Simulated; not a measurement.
**Sc7Cl10: a trial structure relaxed**

Where does Sc7Cl10 go from the start given, structure listed in a database for this formula (C2/m, No. 12)?

Program: an electronic-structure code. Level of theory: DFT PBE, scalar-relativistic, plane waves, PAW. These are calculated values, not measurements.

**1. Starting point**

It takes space group C2/m (No. 12, monoclinic). Conventional cell: a = 18.998 Å, b = 3.556 Å, c = 12.371 Å, α = 90.00°, β = 90.64°, γ = 90.00°. Sc (site symmetry m) is surrounded by 3 Cl at 2.65 to 2.72 Å. Sc (site symmetry m) is surrounded by 4 Cl at 2.57 to 2.63 Å. Sc (site symmetry m) is surrounded by 4 Cl at 2.44 to 2.63 Å. Sc (site symmetry 2/m) has 6 Cl at 2.51 to 2.58 Å as nearest neighbours. Around Cl (site symmetry m) lie 3 Sc at 2.58 to 2.63 Å. Around Cl (site symmetry m) lie 3 Sc at 2.50 to 2.63 Å. Cl (site symmetry m) has 2 Sc at 2.51 Å as nearest neighbours. Cl (site symmetry m) is surrounded by 3 Sc at 2.57 to 2.65 Å. Only part of the 9 independent sites is listed.

As a file:

```cif
data_structure
_symmetry_space_group_name_H-M 'P 1'
_symmetry_Int_Tables_number 1
_cell_length_a 9.6639
_cell_length_b 9.6639
_cell_length_c 12.3709
_cell_angle_alpha 90.628
_cell_angle_beta 90.628
_cell_angle_gamma 21.205
_cell_volume 417.87
loop_
_atom_site_label
_atom_site_type_symbol
_atom_site_fract_x
_atom_site_fract_y
_atom_site_fract_z
_atom_site_occupancy
Sc1 Sc 0.18534 0.18534 0.53078 1
Sc2 Sc 0.81466 0.81466 0.46922 1
Sc3 Sc 0.30896 0.30896 0.70221 1
Sc4 Sc 0.69104 0.69104 0.29779 1
Sc5 Sc 0.66825 0.66825 0.75216 1
Sc6 Sc 0.33175 0.33175 0.24784 1
Sc7 Sc 0.00000 0.00000 0.00000 1
Cl1 Cl 0.10970 0.10970 0.87939 1
Cl2 Cl 0.89030 0.89030 0.12061 1
Cl3 Cl 0.78277 0.78277 0.85342 1
Cl4 Cl 0.21723 0.21723 0.14658 1
Cl5 Cl 0.44556 0.44556 0.88321 1
Cl6 Cl 0.55444 0.55444 0.11679 1
Cl7 Cl 0.89795 0.89795 0.64212 1
Cl8 Cl 0.41291 0.41291 0.40193 1
Cl9 Cl 0.58709 0.58709 0.59807 1
Cl10 Cl 0.10205 0.10205 0.35788 1
```

**2. A first look at the start**

input.yaml

```yaml
crystal:
  lattice:
    - [9.4989426542, -1.778117695, 0.0]
    - [9.4989426542, 1.778117695, 0.0]
    - [-0.1379608531, 0.0, 12.3701057729]
  atoms:
    - { symbol: Sc, position: [0.18534134, 0.18534134, 0.53078029] }
    - { symbol: Sc, position: [0.81465866, 0.81465866, 0.46921971] }
    - { symbol: Sc, position: [0.3089582, 0.3089582, 0.70220655] }
    - { symbol: Sc, position: [0.6910418, 0.6910418, 0.29779345] }
    - { symbol: Sc, position: [0.66824567, 0.66824567, 0.75216135] }
    - { symbol: Sc, position: [0.33175433, 0.33175433, 0.24783865] }
    - { symbol: Sc, position: [0.0, 0.0, 0.0] }
    - { symbol: Cl, position: [0.10969973, 0.10969973, 0.87939008] }
    - { symbol: Cl, position: [0.89030027, 0.89030027, 0.12060992] }
    - { symbol: Cl, position: [0.78277332, 0.78277332, 0.85342297] }
    - { symbol: Cl, position: [0.21722668, 0.21722668, 0.14657703] }
    - { symbol: Cl, position: [0.44555911, 0.44555911, 0.88321098] }
    - { symbol: Cl, position: [0.55444089, 0.55444089, 0.11678902] }
    - { symbol: Cl, position: [0.89795412, 0.89795412, 0.64212378] }
    - { symbol: Cl, position: [0.41291316, 0.41291316, 0.40192578] }
    - { symbol: Cl, position: [0.58708684, 0.58708684, 0.59807422] }
    - { symbol: Cl, position: [0.10204588, 0.10204588, 0.35787622] }
basis:
  ecutwfc: 420
kpoints:
  mp_grid: { grid: [6, 6, 2] }
hamiltonian:
  xc: pbe
scf:
  occupations: { method: gaussian, width: 0.1 }
  lower_state_search: "off"
output:
  forces: true
  stress: true
  eigenvalues: true
```

Command:

```console
dft run input.yaml --threads 4 --pin off --max-ram 10240MiB --backend cpu --events-out ev --progress --plain --runs-dir out
```

The program printed, shortened:

```text
Warning: RAYON_NUM_THREADS=4 ignored (pool sized by the plan → 4); use --threads N
[...]
Pseudopotentials: kind: paw
Pseudopotential: Sc, paw, valence charge 11, recommended cutoff 420 eV (normal), Sc.paw
Pseudopotential: Cl, paw, valence charge 7, recommended cutoff 420 eV (normal), Cl.paw
Functional definition: PBE
[...]
Crystal: 17 atoms, lattice volume = 417.868 Å³
Basis set: ecut = 420 eV, 8133 PW (Γ), FFT grids on a1−a2, a2, a3, exchange–correlation on 48×144×180 points (8 copies of the dense FFT grid, shifted against one another)
Bands: 91, of which v1, the nominal top of the filled ones, is band 74 counted from 1 (73 counted from 0)
Symmetry: 4 space group operations
[...]
Entropy (-TS):   -0.036338 eV (-2.138 meV/atom)
Fermi energy:    6.898620 eV
[...]
--- Forces (eV/Å), atoms counted from 1 ---
  atom   1  Sc     0.02694211     0.00000000     0.03134145
  atom   2  Sc    -0.02694211     0.00000000    -0.03134145
  atom   3  Sc    -0.00099350     0.00000000     0.00254938
  atom   4  Sc     0.00099350     0.00000000    -0.00254938
  atom   5  Sc    -0.00641723     0.00000000     0.01001207
  atom   6  Sc     0.00641723     0.00000000    -0.01001207
  atom   7  Sc     0.00000000     0.00000000     0.00000000
  atom   8  Cl     0.03045484     0.00000000    -0.03585392
[...]
--- Stress (GPa, compression-positive) ---
        0.638879       0.000000       0.011963
        0.000000       0.370012       0.000000
        0.011963       0.000000       0.579658
  P = ⅓ Tr σ = 0.5295 GPa (5.295 kbar)
--- Band table (eV; the first three rows and the last of 26) ---
[...]
```

It took 24 s on 4 threads of Arm Neoverse V2, shared host; peak memory 1.6 GiB.

Read-out: pressure 0.5 GPa, largest force 0.06 eV/Å, gap on this mesh none (metal). By this gap the next run takes a mesh of 10×10×4.

**3. Relaxing cell and atoms**

input.yaml: that of step 2 with these lines changed.

```diff
@@ -26,3 +26,3 @@
 kpoints:
-  mp_grid: { grid: [6, 6, 2] }
+  mp_grid: { grid: [10, 10, 4] }
 hamiltonian:
@@ -31,3 +31,2 @@
   occupations: { method: gaussian, width: 0.1 }
-  lower_state_search: "off"
 output:
@@ -36 +35,6 @@
   eigenvalues: true
+relax:
+  adjacent_minimum: "off"
+  f_tol: 0.01
+  max_steps: 80
+  cell: { stress_tol: 0.05 }
```

Command:

```console
dft run input.yaml --threads 4 --pin off --max-ram 10240MiB --backend cpu --events-out ev --progress --plain --runs-dir out
```

The program printed:

```text
Warning: RAYON_NUM_THREADS=4 ignored (pool sized by the plan → 4); use --threads N
basis.fft_grid_basis auto: the FFT boxes are laid along the combinations [[1, -1, 0], [0, 1, 0], [0, 0, 1]] of the cell's own vectors, 3.556, 9.664 and 12.371 Å long. The dense box has 24×72×90 points. Along the cell's own vectors, as sized, it would have 72×72×90, 3.00 times as many. Of the 4 symmetry operations that the crystal satisfies within crystal.symmetry.tolerance (time reversal apart; of a slab, those that keep its plane) the dense box along the cell's own vectors carries 4, and the one as laid loses 2 of those. basis.fft_grid_basis: typed keeps the cell's own vectors: state it where this run's energies or levels are differenced outside the engine with another run's, or held beside a run that keeps those vectors.
Engine: dft, aarch64-unknown-linux-gnu
[... 4 set-up lines as earlier in the session ...]
  parameter kappa = 0.804
  parameter beta = 0.06672455060314922
  exchange = pbe_x(kappa = kappa, mu = beta*pi^2/3)
  correlation = pbe_c(beta = beta)
Crystal: 17 atoms, lattice volume = 417.868 Å³
Basis set: ecut = 420 eV, 8133 PW (Γ), FFT grids on a1−a2, a2, a3, exchange–correlation on 48×144×180 points (8 copies of the dense FFT grid, shifted against one another)
Bands: 91, of which v1, the nominal top of the filled ones, is band 74 counted from 1 (73 counted from 0)
[... 1 set-up line as earlier in the session ...]
Space group: C2/m (ITA 12), of the structure as read, at distance tolerance 7.5e-5 Å
k-points: 117 of 400
Non-local potential: Sc, projectors of the file, l = 0: 3, l = 1: 2, l = 2: 3, l = 3: 1
Non-local potential: Cl, projectors of the file, l = 0: 2, l = 1: 2, l = 2: 2
PAW form: soft (Blöchl's): semilocal exchange-correlation on the pseudo side does not see the compensation charge
PAW one-centre angular grid: Sc, 590 points (default); XC on 64 Gauss nodes
PAW one-centre angular grid: Cl, 110 points (default); XC on 64 Gauss nodes
Initial density: superposition of atomic densities (neutral atoms: chi_scale 0, normalization atom), corrected by the library's trained network
Initial wavefunctions: pseudopotential atomic-orbital guess
Functional: x = pbe(κ = 0.804, μ = 0.2195149727645171), c = pbe(β = 0.06672455060314922)
SCF iter   1: F=—  HF=-25774.952557 eV  |F-HF|=—  |Δ(HF+E_count)|=         —  Δρ=1.02e-2  dr2=3.04e0  ethr=1.77e-3  ⟨swp⟩=6.0  Hψ=41493  notcnv=0
preconditioner: auto → LDOS  [insulator: Δε(μ)=0.152 eV  Ē_g=8.652 eV  σ=0.100 eV  W_gap=0.72  n_scr=90 (ndim 8)  ℏωp=17.3 eV  f_vac=0.097  D(μ)=2.48/eV (n_scr^D=10)  ε∞_Penn≈5.0  β→1.0]
SCF iter   2: F=—  HF=-25783.227776 eV  |F-HF|=—  |Δ(HF+E_count)|=    8.28e0  Δρ=1.30e-1  dr2=3.80e2  ethr=1.77e-3  ⟨swp⟩=3.3  Hψ=21771  notcnv=0  defer=1194  recentre
SCF iter   3: F=—  HF=-25774.892023 eV  |F-HF|=—  |Δ(HF+E_count)|=    8.34e0  Δρ=9.18e-3  dr2=2.40e0  ethr=1.77e-3  ⟨swp⟩=3.0  Hψ=21871  notcnv=0  defer=774
SCF iter   4: F=—  HF=-25774.790307 eV  |F-HF|=—  |Δ(HF+E_count)|=   1.02e-1  Δρ=5.72e-3  dr2=7.61e-1  ethr=1.63e-3  ⟨swp⟩=1.3  Hψ=12355  notcnv=0  defer=822
SCF iter   5: F=—  HF=-25774.761295 eV  |F-HF|=—  |Δ(HF+E_count)|=   2.90e-2  Δρ=3.80e-3  dr2=1.93e-1  ethr=5.17e-4  ⟨swp⟩=2.2  Hψ=10711  notcnv=0  defer=900
SCF iter   6: F=—  HF=-25774.761084 eV  |F-HF|=—  |Δ(HF+E_count)|=   2.11e-4  Δρ=2.81e-3  dr2=1.28e-1  ethr=1.31e-4  ⟨swp⟩=1.5  Hψ=11212  notcnv=0  defer=915
SCF iter   7: F=—  HF=-25774.766250 eV  |F-HF|=—  |Δ(HF+E_count)|=   5.17e-3  Δρ=3.87e-3  dr2=2.67e-1  ethr=8.74e-5  ⟨swp⟩=1.1  Hψ=10795  notcnv=0  defer=955
SCF iter   8: F=—  HF=-25774.757744 eV  |F-HF|=—  |Δ(HF+E_count)|=   8.51e-3  Δρ=2.25e-3  dr2=7.51e-2  ethr=8.74e-5  ⟨swp⟩=1.0  Hψ=9474  notcnv=0  defer=955
SCF iter   9: F=—  HF=-25774.754204 eV  |F-HF|=—  |Δ(HF+E_count)|=   3.54e-3  Δρ=7.19e-4  dr2=1.07e-2  ethr=5.11e-5  ⟨swp⟩=1.0  Hψ=9478  notcnv=0  defer=955
SCF iter  10: F=—  HF=-25774.754246 eV  |F-HF|=—  |Δ(HF+E_count)|=   4.17e-5  Δρ=8.54e-4  dr2=1.81e-2  ethr=7.29e-6  ⟨swp⟩=1.0  Hψ=9478  notcnv=0  defer=955
SCF iter  11: F=—  HF=-25774.753708 eV  |F-HF|=—  |Δ(HF+E_count)|=   5.37e-4  Δρ=7.21e-5  dr2=6.18e-5  ethr=7.29e-6  ⟨swp⟩=1.0  Hψ=9476  notcnv=0  defer=955
SCF iter  12: F=—  HF=-25774.753883 eV  |F-HF|=—  |Δ(HF+E_count)|=   1.74e-4  Δρ=1.98e-5  dr2=4.72e-6  ethr=4.20e-8  ⟨swp⟩=2.0  Hψ=14816  notcnv=0  defer=969
SCF iter  13: F=—  HF=-25774.753883 eV  |F-HF|=—  |Δ(HF+E_count)|=   4.18e-8  Δρ=1.15e-5  dr2=2.18e-6  ethr=3.21e-9  ⟨swp⟩=2.1  Hψ=10762  notcnv=0  defer=969
SCF iter  14: F=—  HF=-25774.753883 eV  |F-HF|=—  |Δ(HF+E_count)|=   3.79e-9  Δρ=8.39e-6  dr2=1.30e-6  ethr=1.48e-9  ⟨swp⟩=1.0  Hψ=9474  notcnv=0  defer=969
SCF iter  15: F=—  HF=-25774.753883 eV  |F-HF|=—  |Δ(HF+E_count)|=   3.31e-8  Δρ=3.08e-6  dr2=1.45e-7  ethr=8.81e-10  ⟨swp⟩=1.0  Hψ=9474  notcnv=0  defer=969
SCF iter  16: F=-25774.753883 eV  HF=-25774.753883 eV  |F-HF|=6.98e-9  |Δ(HF+E_count)|=   1.45e-9  Δρ=8.64e-7  dr2=8.57e-9  ethr=6.80e-11  ⟨swp⟩=12.4  Hψ=40297  notcnv=0
SCF 1 converged in 16 iterations: F = -25774.753883 eV  dr2 = 8.57e-9
relax step   1: F+E_penalty+E_count = -25774.75388260 eV  Δ(F+E_penalty+E_count) = +0.000e0 eV  max|allowed force component| = 5.133e-2 eV/Å  Δτ_max = 0.0000 Å  P = +0.552 GPa  Ω = 417.868 Å³  (16 SCF iters, dr2 threshold 1.00e-7 eV, accepted)
[... from here on, the SCF cycles and remarks between the steps are left out ...]
relax step   2: F+E_penalty+E_count = -25774.78309846 eV  Δ(F+E_penalty+E_count) = -2.922e-2 eV  max|allowed force component| = 1.882e-1 eV/Å  Δτ_max = 0.1682 Å  P = -0.037 GPa  Ω = 442.378 Å³  energy of the carried Pulay correction = -1.723e-3 eV  (16 SCF iters, dr2 threshold 1.11e-6 eV, accepted)
relax step   3: F+E_penalty+E_count = -25774.81179279 eV  Δ(F+E_penalty+E_count) = -2.869e-2 eV  max|allowed force component| = 2.251e-1 eV/Å  Δτ_max = 0.0737 Å  P = +0.061 GPa  Ω = 446.193 Å³  energy of the carried Pulay correction = -1.982e-3 eV  (8 SCF iters, dr2 threshold 1.70e-6 eV, accepted)
relax step   4: F+E_penalty+E_count = -25774.83516446 eV  Δ(F+E_penalty+E_count) = -2.337e-2 eV  max|allowed force component| = 9.604e-2 eV/Å  Δτ_max = 0.1277 Å  P = +0.029 GPa  Ω = 463.199 Å³  energy of the carried Pulay correction = -3.111e-3 eV  (10 SCF iters, dr2 threshold 1.70e-6 eV, accepted)
relax step   5: F+E_penalty+E_count = -25774.83986367 eV  Δ(F+E_penalty+E_count) = -4.699e-3 eV  max|allowed force component| = 1.691e-2 eV/Å  Δτ_max = 0.0187 Å  P = -0.018 GPa  Ω = 464.453 Å³  energy of the carried Pulay correction = -3.192e-3 eV  (7 SCF iters, dr2 threshold 5.77e-7 eV, accepted)
relax step   6: F+E_penalty+E_count = -25774.84041020 eV  Δ(F+E_penalty+E_count) = -5.465e-4 eV  max|allowed force component| = 4.635e-3 eV/Å  Δτ_max = 0.0153 Å  P = +0.001 GPa  Ω = 462.698 Å³  energy of the carried Pulay correction = -3.078e-3 eV  (9 SCF iters, dr2 threshold 1.79e-8 eV, accepted)
relax step   7: F+E_penalty+E_count = -25774.84055244 eV  Δ(F+E_penalty+E_count) = -1.422e-4 eV  max|allowed force component| = 8.245e-3 eV/Å  Δτ_max = 0.0086 Å  P = -0.005 GPa  Ω = 461.611 Å³  energy of the carried Pulay correction = -3.007e-3 eV  (11 SCF iters, accepted)
relax step   8: F+E_penalty+E_count = -25774.84460557 eV  Δ(F+E_penalty+E_count) = -4.053e-3 eV  max|allowed force component| = 8.251e-3 eV/Å  Δτ_max = 0.0000 Å  P = +0.001 GPa  Ω = 461.611 Å³  stress off target by 4.29e-3 GPa  SCF on the basis re-selected at this cell (its energy is not comparable with the rows above)  (7 SCF iters)
basis re-selected at this cell: Δ(F+E_penalty+E_count) = -4.053e-3 eV, ΔP = +0.006 GPa vs the last step (what re-selecting the basis moved, of the pressure what is left beyond the Pulay correction that the steps carried, after the strain that the cell walked since its last selection, with what the two solves' SCF thresholds leave and, on support functions, any second-order correction that the steps lacked; it is no measure of the basis error at this ecutwfc). This SCF's stress stands 4.29e-3 GPa from its target on what of the cell is left free (relax.cell.stress_tol is 5.00e-2 GPa) and its largest allowed force component is 8.25e-3 eV/Å (relax.f_tol is 1.00e-2 eV/Å): within both
SCF converged after 7 iterations
Free energy (F): -25774.844606 eV
Harris-Foulkes:  -25774.844606 eV  (|F-HF|=5.46e-11)
Internal energy: -25774.802621 eV  (E = F + TS)
E sigma→0 (E₀):  -25774.823613 eV
Entropy (-TS):   -0.041985 eV (-2.470 meV/atom)
Fermi energy:    5.859991 eV
--- Per-component energies (eV) ---
  E_band       = -1715.813478
  E_kinetic    = 3442.610675
  E_local      = -13083.837960  (includes V_loc(G=0)·N_el)
  E_nonlocal   = 860.549831
  E_hartree    = 4986.704296
  E_xc         = -1806.003499
  E_vxc        = -2130.049337  (∫ρ·V_xc dr)
  E_paw        = -13279.823212  (= ΣΔE_a)
  E_vpaw       = -778.496121  (= ΣTr[D̂ρ^β])
  E_aug_tail   = 0.000971  (compensation charges beyond the density's cutoff)
  E_ewald      = -6895.003724
  E_smearing   = -0.041985  (= −TS)
  E_closure    = 0.000000  (closes the sum)
  Σ components = -25774.844606   (vs F -25774.844606, Δ=0.00e0)
--- Forces (eV/Å), atoms counted from 1 ---
  atom   1  Sc     0.00246372     0.00000000    -0.00042074
  atom   2  Sc    -0.00246372     0.00000000     0.00042074
  atom   3  Sc    -0.00242334     0.00000000    -0.00213674
  atom   4  Sc     0.00242334     0.00000000     0.00213674
  atom   5  Sc     0.00825076     0.00000000     0.00296316
  atom   6  Sc    -0.00825076     0.00000000    -0.00296316
  atom   7  Sc     0.00000000     0.00000000     0.00000000
  atom   8  Cl    -0.00076552     0.00000000    -0.00183375
  atom   9  Cl     0.00076552     0.00000000     0.00183375
  atom  10  Cl    -0.00281124     0.00000000    -0.00164611
  atom  11  Cl     0.00281124     0.00000000     0.00164611
  atom  12  Cl     0.00095250     0.00000000     0.00169752
  atom  13  Cl    -0.00095250     0.00000000    -0.00169752
  atom  14  Cl    -0.00011120     0.00000000    -0.00058485
  atom  15  Cl     0.00196696     0.00000000    -0.00008377
  atom  16  Cl    -0.00196696     0.00000000     0.00008377
  atom  17  Cl     0.00011120     0.00000000     0.00058485
  max |Σ_I F_I| component: 2.17e-19 eV/Å
--- Stress (GPa, compression-positive) ---
        0.001462       0.000000       0.001345
        0.000000      -0.001462       0.000000
        0.001345       0.000000       0.003653
  P = ⅓ Tr σ = 0.0012 GPa (0.012 kbar)
--- Band table (eV; the first three rows and the last of 117) ---
  k-point 0: bands = ["-45.5542", "-44.4555", "-44.4555", "-44.2218", "-44.2215", "-43.6353", "-43.6061", "-24.3115", "-24.0971", "-24.0960", "-23.3174", "-23.3170", "-23.0882", "-23.0864", "-22.9193", "-22.9181", "-22.9017", "-22.8982", "-22.8745", "-22.8739", "-22.7571", "-22.7550", "-22.3452", "-22.2486", "-22.2344", "-22.2286", "-22.1721", "-22.1675", "-11.5116", "-11.4012", "-11.3450", "-11.2823", "-11.0588", "-11.0402", "-11.0196", "-10.8450", "-10.8339", "-10.7628", "-0.9349", "-0.6622", "-0.5548", "-0.4482", "-0.3784", "-0.1513", "-0.0979", "0.1748", "0.1767", "0.2637", "0.3843", "0.4687", "0.5755", "0.7727", "0.8852", "0.9007", "1.0566", "1.0690", "1.1198", "1.1268", "1.2498", "1.3203", "1.3414", "1.3820", "1.4683", "1.5176", "1.6382", "1.6694", "1.7247", "1.7625", "3.9165", "4.7517", "5.2346", "5.4118", "5.6929", "5.7094", "6.1027", "6.4763", "6.6808", "6.7204", "6.8066", "6.9764", "7.0157", "7.1024", "7.1276", "7.1410", "7.2865", "7.5311", "7.5450", "7.6080", "7.7039", "7.7065", "7.9009"]
[... 3 lines left out ...]
--- Relaxed structure (7 steps of the walk, 7 accepted, 1 SCFs on fresh bases) ---
  F+E_penalty+E_count = -25774.84460557 eV   max|allowed force component| = 8.251e-3 eV/Å   (the final SCF, on the basis selected at the relaxed cell)
  cell:  # Å, volume = 461.6105 Å³
    - [10.094791520754704, -1.7747487700383406, 0.4008723804511779]
    - [10.094791520754704, 1.7747487700383406, 0.4008723804511779]
    - [0.375425752882983, 0.0, 12.897744113791545]
  atoms:
    - { symbol: Sc, position: [0.18817943756228298, 0.18817943756228298, 0.5343156870823869] }
    - { symbol: Sc, position: [0.8118205624377167, 0.8118205624377167, 0.46568431291761303] }
    - { symbol: Sc, position: [0.299850647363838, 0.299850647363838, 0.6892187788572335] }
    - { symbol: Sc, position: [0.7001493526361621, 0.7001493526361621, 0.3107812211427666] }
    - { symbol: Sc, position: [0.6665619127203204, 0.6665619127203204, 0.7498641973633972] }
    - { symbol: Sc, position: [0.33343808727967955, 0.33343808727967955, 0.2501358026366028] }
    - { symbol: Sc, position: [1.6722787326967153e-19, 1.6722787326967153e-19, 9.898950836842645e-20] }
    - { symbol: Cl, position: [0.10745448488986142, 0.10745448488986142, 0.8749831192403071] }
    - { symbol: Cl, position: [0.8925455151101386, 0.8925455151101386, 0.12501688075969253] }
    - { symbol: Cl, position: [0.7741958454168635, 0.7741958454168635, 0.8371960207176825] }
    - { symbol: Cl, position: [0.22580415458313646, 0.22580415458313646, 0.16280397928231755] }
    - { symbol: Cl, position: [0.45063197028205293, 0.45063197028205293, 0.8921040696948443] }
    - { symbol: Cl, position: [0.5493680297179471, 0.5493680297179471, 0.10789593030515532] }
    - { symbol: Cl, position: [0.8862865606033961, 0.8862865606033961, 0.6298672801855699] }
    - { symbol: Cl, position: [0.40548727433410825, 0.40548727433410825, 0.3948951680743651] }
    - { symbol: Cl, position: [0.5945127256658914, 0.5945127256658914, 0.6051048319256349] }
    - { symbol: Cl, position: [0.1137134393966035, 0.1137134393966035, 0.37013271981443013] }
```

It took 11 min on 4 threads of Arm Neoverse V2, shared host; peak memory 3.5 GiB.

The steps of the relaxation:

| step | E - E(step 1) (eV/cell) | largest force component (eV/Å) | pressure (GPa) | volume (Å³) |
| --- | --- | --- | --- | --- |
| 1 | 0.0000 | 0.0513 | 0.55 | 417.87 |
| 2 | -0.0292 | 0.1882 | -0.04 | 442.38 |
| 3 | -0.0579 | 0.2251 | 0.06 | 446.19 |
| 4 | -0.0813 | 0.0960 | 0.03 | 463.20 |
| 5 | -0.0860 | 0.0169 | -0.02 | 464.45 |
| 6 | -0.0865 | 0.0046 | 0.00 | 462.70 |
| 7 | -0.0867 | 0.0082 | -0.01 | 461.61 |
| 8 | -0.0907 | 0.0083 | 0.00 | 461.61 |

Step 1 is the start. Step 8 repeats the geometry before it on a plane-wave basis chosen anew for that cell, so its energy need not be comparable with the rows above.

Lengths and angles in the start's conventional setting:

|  | before | after | change |
| --- | --- | --- | --- |
| a (Å) | 18.998 | 20.205 | +6.4 % |
| b (Å) | 3.556 | 3.549 | -0.2 % |
| c (Å) | 12.371 | 12.903 | +4.3 % |
| β (°) | 90.64 | 86.06 | -5.1 % |
| volume (Å³/atom) | 24.58 | 27.15 | +10.5 % |
| shortest distance (Å) | 2.438 | 2.446 | +0.3 % |
| space group (0.01 Å) | C2/m | C2/m | same |

The end holds layers, chains or molecules that no bond joins, and this functional has no dispersion term, so the space between them comes out too large.

The run keeps the 4 symmetry operations of the start, so it could not have lowered the symmetry.

(Part 1 of 3 ends here.)
